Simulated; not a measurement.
# Li2Sn5: one candidate structure, part 3 of 3

Where does Li2Sn5 go from the start given, structure reported for this formula (P4/mbm, No. 127)?

DFT PBE, scalar-relativistic, plane waves, PAW.

## Step 4: Variant: xc_grid 1, preconditioner kerker_dos

Contents of input.yaml:

```yaml
crystal:
  lattice:
    - [10.3647996013, 0.0, 0.0]
    - [0.0, 10.3647996013, 0.0]
    - [0.0, 0.0, 3.1487595706]
  atoms:
    - { symbol: Li, position: [0.1751629778, 0.6751629778, 0.5] }
    - { symbol: Li, position: [0.3248370222, 0.1751629778, 0.5] }
    - { symbol: Li, position: [0.8248370222, 0.3248370222, 0.5] }
    - { symbol: Li, position: [0.6751629778, 0.8248370222, 0.5] }
    - { symbol: Sn, position: [0.2943904369, 0.4312346571, 0.0] }
    - { symbol: Sn, position: [0.5687653429, 0.2943904369, 0.0] }
    - { symbol: Sn, position: [0.7056095631, 0.5687653429, 0.0] }
    - { symbol: Sn, position: [0.4312346571, 0.7056095631, 0.0] }
    - { symbol: Sn, position: [0.7943904369, 0.0687653429, 0.0] }
    - { symbol: Sn, position: [0.0687653429, 0.2056095631, 0.0] }
    - { symbol: Sn, position: [0.2056095631, 0.9312346571, 0.0] }
    - { symbol: Sn, position: [0.9312346571, 0.7943904369, 0.0] }
    - { symbol: Sn, position: [0.0, 0.5, 0.0] }
    - { symbol: Sn, position: [0.5, 0.0, 0.0] }
basis:
  ecutwfc: 420
  xc_grid: 1
kpoints:
  mp_grid: { grid: [4, 4, 12] }
hamiltonian:
  xc: pbe
scf:
  occupations: { method: gaussian, width: 0.1 }
  mixing: { preconditioner: kerker_dos }
output:
  forces: true
  eigenvalues: true
  stress: true
```

On the command line:

```console
$ dft run input.yaml --threads 1 --pin off --max-ram 2560MiB --backend cpu --events-out ev --progress --plain --runs-dir out
```

The program printed, cut to the lines that bear on the results:

```text
Warning: RAYON_NUM_THREADS=1 ignored (pool sized by the plan → 1); use --threads N
[...]
Pseudopotentials: kind: paw
Pseudopotential: Li, paw, valence charge 3, recommended cutoff 420 eV (normal), Li.paw
Pseudopotential: Sn, paw, valence charge 14, recommended cutoff 420 eV (normal), Sn.paw
Functional definition: PBE
[...]
Crystal: 14 atoms, lattice volume = 338.268 Å³
Basis set: ecut = 420 eV, 6623 PW (Γ)
[...]
  atom   5  Sn    -0.00046728    -0.00053667     0.00000000
  atom   6  Sn     0.00053667    -0.00046728     0.00000000
  atom   7  Sn     0.00046728     0.00053667     0.00000000
  atom   8  Sn    -0.00053667     0.00046728     0.00000000
[...]
--- Stress (GPa, compression-positive) ---
        0.001444       0.000000       0.000000
        0.000000       0.001444       0.000000
        0.000000       0.000000      -0.001044
  P = ⅓ Tr σ = 0.0006 GPa (0.006 kbar)
--- Band table (eV; the first three rows and the last of 42) ---
[...]
```

Run time: 3.4 min. Hardware: 1 thread of Arm Neoverse N1, shared host; peak memory 1.1 GiB.

| run | ending | energy change | pressure (GPa) | gap (eV) | force (eV/Å) | cycles | time |
| --- | --- | --- | --- | --- | --- | --- | --- |
| step 3 | converged | 0 | 0.0 | 0.00 | 0.00 | - | 19 min |
| variant | converged | 0.0 meV/atom | 0.0 | 0.00 | 0.00 | 7 | 3.4 min |

Changing the numerical grids and mixing leaves the energy as it was (0.0 meV/atom).

## Step 5: Results

The summary covers parts 1 to 3. Changes of volume or cell count from the first structure of part 1.

Formation energies count from the elements, computed with the same settings in runs not shown here.

```
                          quantity                                                                        value
                              cell  a = 10.365 Å, b = 10.365 Å, c = 3.149 Å, α = 90.00°, β = 90.00°, γ = 90.00°
                       space group                                                             P4/mbm (No. 127)
                            volume                                                                24.16 Å³/atom
                   gap on the mesh                                                                 none (metal)
formation energy from the elements                                                               -0.184 eV/atom
```

What this shows: The space group stayed P4/mbm, and from the first guess the volume went from 23.56 to 24.16 Å³/atom. With -0.18 eV/atom it lies under the elements, which doesn't yet make it stable against other compounds of them.
